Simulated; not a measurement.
# TiRh: a two-dimensional strain map

Aim: for TiRh, map the energy over biaxial and axial strain.

Computed with an electronic-structure code (DFT PBEsol, scalar-relativistic, plane waves, PAW, unless a step's input says otherwise).

**1. The structure to begin with**

The structure is tetragonal, space group P4/mmm (No. 123). Conventional cell: a = 2.988 Å, b = 2.988 Å, c = 3.350 Å, α = 90.00°, β = 90.00°, γ = 90.00°. Around Ti (site symmetry 4/mmm) lie 8 Rh at 2.70 Å and 4 Ti at 2.99 Å. Rh (site symmetry 4/mmm) has 8 Ti at 2.70 Å and 4 Rh at 2.99 Å in its first shell of neighbours.

Structure file:

```
Ti Rh
1.0
     2.98800    0.00000    0.00000
     0.00000    2.98800    0.00000
     0.00000    0.00000    3.35000
Ti Rh
1 1
Direct
  0.50000 0.50000 0.50000
  0.00000 0.00000 0.00000
```

No relaxation comes first: the listed cell is the starting point.

**2. The reference cell**

Reference values: F = -8814.1249 eV; pressure -6.73 GPa; largest force 0.000 eV/Å; gap on the mesh none (metal). It was computed beforehand with the settings of the runs below.

**3. Next: a two-dimensional strain map**

The cell is strained by p along both x and y and by q along z, with fractional coordinates fixed.

**4. Point p = -0.050, q = -0.050**

Input file input.yaml:

```yaml
crystal:
  lattice:
    - [2.8386, 0.0, 0.0]
    - [0.0, 2.8386, 0.0]
    - [0.0, 0.0, 3.1825]
  atoms:
    - { symbol: Ti, position: [0.5, 0.5, 0.5] }
    - { symbol: Rh, position: [0.0, 0.0, 0.0] }
basis:
  ecutwfc: 420
kpoints:
  mp_grid: { grid: [16, 16, 14] }
hamiltonian:
  xc: pbesol
scf:
  occupations: { method: gaussian, width: 0.15 }
output:
  forces: true
  stress: true
  eigenvalues: true
```

Started as:

```console
$ dft run input.yaml --threads 1 --pin off --max-ram 2560MiB --backend cpu --events-out ev --progress --plain --runs-dir out
```

What it wrote (excerpt; [...] marks lines left out):

```text
Warning: RAYON_NUM_THREADS=1 ignored (pool sized by the plan → 1); use --threads N
[...]
Pseudopotentials: kind: paw
Pseudopotential: Ti, paw, valence charge 12, recommended cutoff 420 eV (normal), Ti.paw
Pseudopotential: Rh, paw, valence charge 17, recommended cutoff 420 eV (normal), Rh.paw
Functional definition: PBEsol
[...]
Crystal: 2 atoms, lattice volume = 25.643 Å³
Basis set: ecut = 420 eV, 495 PW (Γ), exchange–correlation on 40×40×48 points (8 copies of the dense FFT grid, shifted against one another)
Bands: 19, of which v1, the nominal top of the filled ones, is band 15 counted from 1 (14 counted from 0)
Symmetry: 16 space group operations
Space group: P4/mmm (ITA 123), of the structure as read, at distance tolerance 2.9e-5 Å
[...]
SCF converged after 6 iterations
Free energy (F): -8813.852688 eV
[...]
E sigma→0 (E₀):  -8813.840002 eV
Entropy (-TS):   -0.025371 eV (-12.686 meV/atom)
Fermi energy:    22.041324 eV
[...]
--- Forces (eV/Å), atoms counted from 1 ---
  atom   1  Ti     0.00000000    -0.00000000    -0.00000000
  atom   2  Rh    -0.00000000     0.00000000     0.00000000
[...]
--- Stress (GPa, compression-positive) ---
       31.151049      -0.000000       0.000000
       -0.000000      31.151049      -0.000000
        0.000000      -0.000000      34.622801
  P = ⅓ Tr σ = 32.3083 GPa (323.083 kbar)
--- Band table (eV; the first three rows and the last of 360) ---
  k-point 0: bands = ["-57.1719", "-34.9167", "-25.1042", "-25.0246", "-25.0246", "-11.2320", "-11.0672", "-11.0672", "13.8734", "15.5893", "15.7477", "19.0709", "19.0709", "19.9239", "22.3708", "23.5110", "25.1466", "25.2902", "25.2902"]
[...]
```

It took 8.3 s on 1 thread of Arm Neoverse V1, shared host; peak memory 0.42 GiB.

**5. At p = -0.050, q = 0.000**

input.yaml: that of step 4 with these lines changed.

```diff
@@ -4,3 +4,3 @@
     - [0.0, 2.8386, 0.0]
-    - [0.0, 0.0, 3.1825]
+    - [0.0, 0.0, 3.35]
   atoms:
```

Started as:

```console
$ dft run input.yaml --threads 1 --pin off --max-ram 2560MiB --backend cpu --events-out ev --progress --plain --runs-dir out
```

What it wrote (excerpt; [...] marks lines left out):

```text
[...]
SCF converged after 6 iterations
Free energy (F): -8814.059023 eV
[...]
E sigma→0 (E₀):  -8814.046169 eV
Entropy (-TS):   -0.025710 eV (-12.855 meV/atom)
Fermi energy:    20.583088 eV
[...]
--- Forces (eV/Å), atoms counted from 1 ---
  atom   1  Ti     0.00000000    -0.00000000     0.00000000
  atom   2  Rh    -0.00000000     0.00000000     0.00000000
[...]
--- Stress (GPa, compression-positive) ---
       17.013427       0.000000       0.000000
        0.000000      17.013427       0.000000
        0.000000       0.000000      14.846679
  P = ⅓ Tr σ = 16.2912 GPa (162.912 kbar)
--- Band table (eV; the first three rows and the last of 360) ---
  k-point 0: bands = ["-58.3218", "-36.3093", "-26.2622", "-26.1497", "-26.1497", "-12.6332", "-12.4469", "-12.4469", "12.8015", "14.7035", "14.9251", "17.9545", "17.9545", "19.0402", "20.7569", "22.1556", "23.6452", "23.8061", "23.8061"]
[...]
```

Wall time 11 s (1 thread of Arm Neoverse V1, shared host); peak memory 0.43 GiB.

**6. p = -0.050, q = 0.050**

input.yaml: that of step 5 with these lines changed.

```diff
@@ -4,3 +4,3 @@
     - [0.0, 2.8386, 0.0]
-    - [0.0, 0.0, 3.35]
+    - [0.0, 0.0, 3.5175]
   atoms:
```

Started as:

```console
$ dft run input.yaml --threads 1 --pin off --max-ram 2560MiB --backend cpu --events-out ev --progress --plain --runs-dir out
```

What it wrote (excerpt; [...] marks lines left out):

```text
Warning: RAYON_NUM_THREADS=1 ignored (pool sized by the plan → 1); use --threads N
[...]
[... 4 set-up lines as earlier in the session ...]
[...]
Crystal: 2 atoms, lattice volume = 28.343 Å³
[...]
--- Stress (GPa, compression-positive) ---
        6.806011      -0.000000       0.000000
       -0.000000       6.806011      -0.000000
        0.000000      -0.000000      -1.734985
  P = ⅓ Tr σ = 3.9590 GPa (39.590 kbar)
--- Band table (eV; the first three rows and the last of 360) ---
  k-point 0: bands = ["-59.3460", "-37.5869", "-27.3002", "-27.1488", "-27.1488", "-13.9099", "-13.7122", "-13.7122", "11.8478", "13.8998", "14.1811", "16.9896", "16.9896", "18.2288", "19.3105", "20.8262", "22.2996", "22.4460", "22.4460"]
[...]
```

Wall time 8.4 s (1 thread of Arm Neoverse V1, shared host); peak memory 0.43 GiB.

**7. p = 0.000, q = -0.050**

input.yaml: that of step 6 with these lines changed.

```diff
@@ -2,5 +2,5 @@
   lattice:
-    - [2.8386, 0.0, 0.0]
-    - [0.0, 2.8386, 0.0]
-    - [0.0, 0.0, 3.5175]
+    - [2.988, 0.0, 0.0]
+    - [0.0, 2.988, 0.0]
+    - [0.0, 0.0, 3.1825]
   atoms:
```

Started as:

```console
$ dft run input.yaml --threads 1 --pin off --max-ram 2560MiB --backend cpu --events-out ev --progress --plain --runs-dir out
```

What it wrote (excerpt; [...] marks lines left out):

```text
[...]
SCF converged after 6 iterations
Free energy (F): -8814.119653 eV
[...]
E sigma→0 (E₀):  -8814.105290 eV
Entropy (-TS):   -0.028725 eV (-14.362 meV/atom)
Fermi energy:    19.601782 eV
[...]
--- Forces (eV/Å), atoms counted from 1 ---
  atom   1  Ti     0.00000000     0.00000000     0.00000000
  atom   2  Rh    -0.00000000    -0.00000000     0.00000000
[...]
--- Stress (GPa, compression-positive) ---
        2.533889       0.000000       0.000000
        0.000000       2.533889       0.000000
        0.000000       0.000000       6.713579
  P = ⅓ Tr σ = 3.9271 GPa (39.271 kbar)
--- Band table (eV; the first three rows and the last of 360) ---
  k-point 0: bands = ["-59.3811", "-37.6161", "-27.2805", "-27.2616", "-27.2616", "-13.8946", "-13.8305", "-13.8305", "11.8014", "13.9557", "14.0234", "16.9644", "16.9644", "17.3889", "20.1150", "20.6972", "22.2320", "22.3085", "22.3085"]
[...]
```

It took 11 s on 1 thread of Arm Neoverse V1, shared host; peak memory 0.44 GiB.

**8. Point p = 0.000, q = 0.050**

input.yaml: that of step 7 with these lines changed.

```diff
@@ -4,3 +4,3 @@
     - [0.0, 2.988, 0.0]
-    - [0.0, 0.0, 3.1825]
+    - [0.0, 0.0, 3.5175]
   atoms:
```

Started as:

```console
$ dft run input.yaml --threads 1 --pin off --max-ram 2560MiB --backend cpu --events-out ev --progress --plain --runs-dir out
```

What it wrote (excerpt; [...] marks lines left out):

```text
[...]
SCF converged after 6 iterations
Free energy (F): -8814.023439 eV
[...]
E sigma→0 (E₀):  -8814.008656 eV
Entropy (-TS):   -0.029566 eV (-14.783 meV/atom)
Fermi energy:    17.139352 eV
[...]
--- Forces (eV/Å), atoms counted from 1 ---
  atom   1  Ti     0.00000000    -0.00000000     0.00000000
  atom   2  Rh    -0.00000000     0.00000000     0.00000000
[...]
--- Stress (GPa, compression-positive) ---
      -14.039672       0.000000       0.000000
        0.000000     -14.039672       0.000000
        0.000000       0.000000     -15.990355
  P = ⅓ Tr σ = -14.6899 GPa (-146.899 kbar)
--- Band table (eV; the first three rows and the last of 360) ---
  k-point 0: bands = ["-61.4148", "-40.0466", "-29.3149", "-29.2657", "-29.2657", "-16.3494", "-16.2331", "-16.2331", "10.0242", "12.3668", "12.5438", "14.9598", "14.9598", "15.8104", "17.3193", "18.4117", "19.6186", "19.7338", "19.7338"]
[...]
```

It took 9.4 s on 1 thread of Arm Neoverse V1, shared host; peak memory 0.45 GiB.

**9. Point p = 0.050, q = -0.050**

input.yaml: that of step 8 with these lines changed.

```diff
@@ -2,5 +2,5 @@
   lattice:
-    - [2.988, 0.0, 0.0]
-    - [0.0, 2.988, 0.0]
-    - [0.0, 0.0, 3.5175]
+    - [3.1374, 0.0, 0.0]
+    - [0.0, 3.1374, 0.0]
+    - [0.0, 0.0, 3.1825]
   atoms:
```

Started as:

```console
$ dft run input.yaml --threads 1 --pin off --max-ram 2560MiB --backend cpu --events-out ev --progress --plain --runs-dir out
```

What it wrote (excerpt; [...] marks lines left out):

```text
[...]
SCF converged after 6 iterations
Free energy (F): -8814.001938 eV
[...]
E sigma→0 (E₀):  -8813.984652 eV
Entropy (-TS):   -0.034573 eV (-17.286 meV/atom)
Fermi energy:    17.415305 eV
[...]
--- Forces (eV/Å), atoms counted from 1 ---
  atom   1  Ti     0.00000000    -0.00000000    -0.00000000
  atom   2  Rh    -0.00000000     0.00000000     0.00000000
[...]
--- Stress (GPa, compression-positive) ---
      -13.875238      -0.000000       0.000000
       -0.000000     -13.875238      -0.000000
        0.000000      -0.000000     -13.170327
  P = ⅓ Tr σ = -13.6403 GPa (-136.403 kbar)
--- Band table (eV; the first three rows and the last of 360) ---
  k-point 0: bands = ["-61.3013", "-39.9860", "-29.1885", "-29.1884", "-29.1884", "-16.2389", "-16.2278", "-16.2278", "10.0675", "12.5121", "12.5229", "15.1551", "15.1551", "15.2423", "18.0871", "18.2073", "19.7154", "19.7308", "19.7308"]
[...]
```

Wall time 9.9 s (1 thread of Arm Neoverse V1, shared host); peak memory 0.45 GiB.

**10. p = 0.050, q = 0.000**

input.yaml: that of step 9 with these lines changed.

```diff
@@ -4,3 +4,3 @@
     - [0.0, 3.1374, 0.0]
-    - [0.0, 0.0, 3.1825]
+    - [0.0, 0.0, 3.35]
   atoms:
```

Started as:

```console
$ dft run input.yaml --threads 1 --pin off --max-ram 2560MiB --backend cpu --events-out ev --progress --plain --runs-dir out
```

What it wrote (excerpt; [...] marks lines left out):

```text
Warning: RAYON_NUM_THREADS=1 ignored (pool sized by the plan → 1); use --threads N
[...]
[... 4 set-up lines as earlier in the session ...]
[...]
Crystal: 2 atoms, lattice volume = 32.975 Å³
[...]
--- Stress (GPa, compression-positive) ---
      -21.075098      -0.000000       0.000000
       -0.000000     -21.075098      -0.000000
        0.000000      -0.000000     -18.817991
  P = ⅓ Tr σ = -20.3227 GPa (-203.227 kbar)
--- Band table (eV; the first three rows and the last of 360) ---
  k-point 0: bands = ["-62.2774", "-41.1499", "-30.1596", "-30.1590", "-30.1590", "-17.4216", "-17.3795", "-17.3795", "9.2379", "11.7461", "11.7987", "14.1367", "14.1367", "14.4885", "16.7458", "17.2247", "18.4433", "18.5025", "18.5025"]
[...]
```

Wall time 10 s (1 thread of Arm Neoverse V1, shared host); peak memory 0.46 GiB.

**11. Point p = 0.050, q = 0.050**

input.yaml: that of step 10 with these lines changed.

```diff
@@ -4,3 +4,3 @@
     - [0.0, 3.1374, 0.0]
-    - [0.0, 0.0, 3.35]
+    - [0.0, 0.0, 3.5175]
   atoms:
```

Started as:

```console
$ dft run input.yaml --threads 1 --pin off --max-ram 2560MiB --backend cpu --events-out ev --progress --plain --runs-dir out
```

What it wrote (excerpt; [...] marks lines left out):

```text
[...]
SCF converged after 6 iterations
Free energy (F): -8813.613214 eV
[...]
E sigma→0 (E₀):  -8813.595427 eV
Entropy (-TS):   -0.035574 eV (-17.787 meV/atom)
Fermi energy:    15.257960 eV
[...]
--- Forces (eV/Å), atoms counted from 1 ---
  atom   1  Ti     0.00000000    -0.00000000     0.00000000
  atom   2  Rh     0.00000000     0.00000000     0.00000000
[...]
--- Stress (GPa, compression-positive) ---
      -25.468613       0.000000       0.000000
        0.000000     -25.468613       0.000000
        0.000000       0.000000     -24.809280
  P = ⅓ Tr σ = -25.2488 GPa (-252.488 kbar)
--- Band table (eV; the first three rows and the last of 360) ---
  k-point 0: bands = ["-63.1694", "-42.1994", "-31.0491", "-31.0427", "-31.0427", "-18.4820", "-18.4181", "-18.4181", "8.4968", "11.0384", "11.1366", "13.2456", "13.2456", "13.7881", "15.5409", "16.2568", "17.3129", "17.3926", "17.3926"]
[...]
```

Wall time 10 s (1 thread of Arm Neoverse V1, shared host); peak memory 0.46 GiB.

**12. p = -0.050, q = -0.025**

input.yaml: that of step 11 with these lines changed.

```diff
@@ -2,5 +2,5 @@
   lattice:
-    - [3.1374, 0.0, 0.0]
-    - [0.0, 3.1374, 0.0]
-    - [0.0, 0.0, 3.5175]
+    - [2.8386, 0.0, 0.0]
+    - [0.0, 2.8386, 0.0]
+    - [0.0, 0.0, 3.26625]
   atoms:
```

Started as:

```console
$ dft run input.yaml --threads 1 --pin off --max-ram 2560MiB --backend cpu --events-out ev --progress --plain --runs-dir out
```

What it wrote (excerpt; [...] marks lines left out):

```text
[...]
SCF converged after 6 iterations
Free energy (F): -8813.976673 eV
[...]
E sigma→0 (E₀):  -8813.963758 eV
Entropy (-TS):   -0.025830 eV (-12.915 meV/atom)
Fermi energy:    21.298795 eV
[...]
--- Forces (eV/Å), atoms counted from 1 ---
  atom   1  Ti     0.00000000    -0.00000000    -0.00000000
  atom   2  Rh    -0.00000000     0.00000000     0.00000000
[...]
--- Stress (GPa, compression-positive) ---
       23.455470      -0.000000       0.000000
       -0.000000      23.455470      -0.000000
        0.000000      -0.000000      24.381006
  P = ⅓ Tr σ = 23.7640 GPa (237.640 kbar)
--- Band table (eV; the first three rows and the last of 360) ---
  k-point 0: bands = ["-57.7639", "-35.6258", "-25.7002", "-25.6041", "-25.6041", "-11.9483", "-11.7694", "-11.7694", "13.3213", "15.1352", "15.3261", "18.4917", "18.4917", "19.4724", "21.5432", "22.8318", "24.3771", "24.5327", "24.5327"]
[...]
```

Run time: 8.2 s. Hardware: 1 thread of Arm Neoverse V1, shared host; peak memory 0.43 GiB.

**13. Point p = -0.050, q = 0.025**

input.yaml: that of step 12 with these lines changed.

```diff
@@ -4,3 +4,3 @@
     - [0.0, 2.8386, 0.0]
-    - [0.0, 0.0, 3.26625]
+    - [0.0, 0.0, 3.43375]
   atoms:
```

Started as:

```console
$ dft run input.yaml --threads 1 --pin off --max-ram 2560MiB --backend cpu --events-out ev --progress --plain --runs-dir out
```

What it wrote (excerpt; [...] marks lines left out):

```text
Warning: RAYON_NUM_THREADS=1 ignored (pool sized by the plan → 1); use --threads N
[...]
[... 4 set-up lines as earlier in the session ...]
[...]
Crystal: 2 atoms, lattice volume = 27.668 Å³
[...]
--- Stress (GPa, compression-positive) ---
       11.569664      -0.000000       0.000000
       -0.000000      11.569664      -0.000000
        0.000000      -0.000000       6.135209
  P = ⅓ Tr σ = 9.7582 GPa (97.582 kbar)
--- Band table (eV; the first three rows and the last of 360) ---
  k-point 0: bands = ["-58.8474", "-36.9657", "-26.7938", "-26.6628", "-26.6628", "-13.2893", "-13.0970", "-13.0970", "12.3113", "14.2924", "14.5446", "17.4555", "17.4555", "18.6266", "20.0122", "21.4850", "22.9515", "23.1092", "23.1092"]
[...]
```

Wall time 8.5 s (1 thread of Arm Neoverse V1, shared host); peak memory 0.43 GiB.

**14. Point p = -0.025, q = -0.050**

input.yaml: that of step 13 with these lines changed.

```diff
@@ -2,5 +2,5 @@
   lattice:
-    - [2.8386, 0.0, 0.0]
-    - [0.0, 2.8386, 0.0]
-    - [0.0, 0.0, 3.43375]
+    - [2.9133, 0.0, 0.0]
+    - [0.0, 2.9133, 0.0]
+    - [0.0, 0.0, 3.1825]
   atoms:
```

Started as:

```console
$ dft run input.yaml --threads 1 --pin off --max-ram 2560MiB --backend cpu --events-out ev --progress --plain --runs-dir out
```

What it wrote (excerpt; [...] marks lines left out):

```text
Warning: RAYON_NUM_THREADS=1 ignored (pool sized by the plan → 1); use --threads N
[...]
[... 4 set-up lines as earlier in the session ...]
[...]
Crystal: 2 atoms, lattice volume = 27.011 Å³
[...]
--- Stress (GPa, compression-positive) ---
       14.915554      -0.000000       0.000000
       -0.000000      14.915554      -0.000000
        0.000000      -0.000000      19.438733
  P = ⅓ Tr σ = 16.4233 GPa (164.233 kbar)
--- Band table (eV; the first three rows and the last of 360) ---
  k-point 0: bands = ["-58.3183", "-36.3071", "-26.2306", "-26.1886", "-26.1886", "-12.6040", "-12.4951", "-12.4951", "12.7901", "14.7447", "14.8541", "17.9752", "17.9752", "18.6011", "21.2141", "22.0623", "23.6372", "23.7459", "23.7459"]
[...]
```

It took 11 s on 1 thread of Arm Neoverse V1, shared host; peak memory 0.43 GiB.

**15. p = -0.025, q = 0.000**

input.yaml: that of step 14 with these lines changed.

```diff
@@ -4,3 +4,3 @@
     - [0.0, 2.9133, 0.0]
-    - [0.0, 0.0, 3.1825]
+    - [0.0, 0.0, 3.35]
   atoms:
```

Started as:

```console
$ dft run input.yaml --threads 1 --pin off --max-ram 2560MiB --backend cpu --events-out ev --progress --plain --runs-dir out
```

What it wrote (excerpt; [...] marks lines left out):

```text
Warning: RAYON_NUM_THREADS=1 ignored (pool sized by the plan → 1); use --threads N
[...]
[... 4 set-up lines as earlier in the session ...]
[...]
Crystal: 2 atoms, lattice volume = 28.433 Å³
[...]
--- Stress (GPa, compression-positive) ---
        3.193173      -0.000000       0.000000
       -0.000000       3.193173      -0.000000
        0.000000      -0.000000       3.629951
  P = ⅓ Tr σ = 3.3388 GPa (33.388 kbar)
--- Band table (eV; the first three rows and the last of 360) ---
  k-point 0: bands = ["-59.4341", "-37.6372", "-27.3476", "-27.2854", "-27.2854", "-13.9497", "-13.8098", "-13.8098", "11.7873", "13.8841", "14.0534", "16.8774", "16.8774", "17.7457", "19.6723", "20.8122", "22.1992", "22.3319", "22.3319"]
[...]
```

Wall time 8.3 s (1 thread of Arm Neoverse V1, shared host); peak memory 0.43 GiB.

**16. At p = -0.025, q = 0.050**

input.yaml: that of step 15 with these lines changed.

```diff
@@ -4,3 +4,3 @@
     - [0.0, 2.9133, 0.0]
-    - [0.0, 0.0, 3.35]
+    - [0.0, 0.0, 3.5175]
   atoms:
```

Started as:

```console
$ dft run input.yaml --threads 1 --pin off --max-ram 2560MiB --backend cpu --events-out ev --progress --plain --runs-dir out
```

What it wrote (excerpt; [...] marks lines left out):

```text
[...]
SCF converged after 6 iterations
Free energy (F): -8814.117985 eV
[...]
E sigma→0 (E₀):  -8814.104681 eV
Entropy (-TS):   -0.026608 eV (-13.304 meV/atom)
Fermi energy:    18.165957 eV
[...]
--- Forces (eV/Å), atoms counted from 1 ---
  atom   1  Ti     0.00000000    -0.00000000    -0.00000000
  atom   2  Rh    -0.00000000     0.00000000     0.00000000
[...]
--- Stress (GPa, compression-positive) ---
       -5.005429      -0.000000       0.000000
       -0.000000      -5.005429      -0.000000
        0.000000      -0.000000      -9.797503
  P = ⅓ Tr σ = -6.6028 GPa (-66.028 kbar)
--- Band table (eV; the first three rows and the last of 360) ---
  k-point 0: bands = ["-60.4241", "-38.8593", "-28.3463", "-28.2549", "-28.2549", "-15.1718", "-15.0204", "-15.0204", "10.8946", "13.1043", "13.3310", "15.9304", "15.9304", "16.9644", "18.2850", "19.5847", "20.9059", "21.0383", "21.0383"]
[...]
```

It took 12 s on 1 thread of Arm Neoverse V1, shared host; peak memory 0.45 GiB.

(Continued in part 2 of 2.)
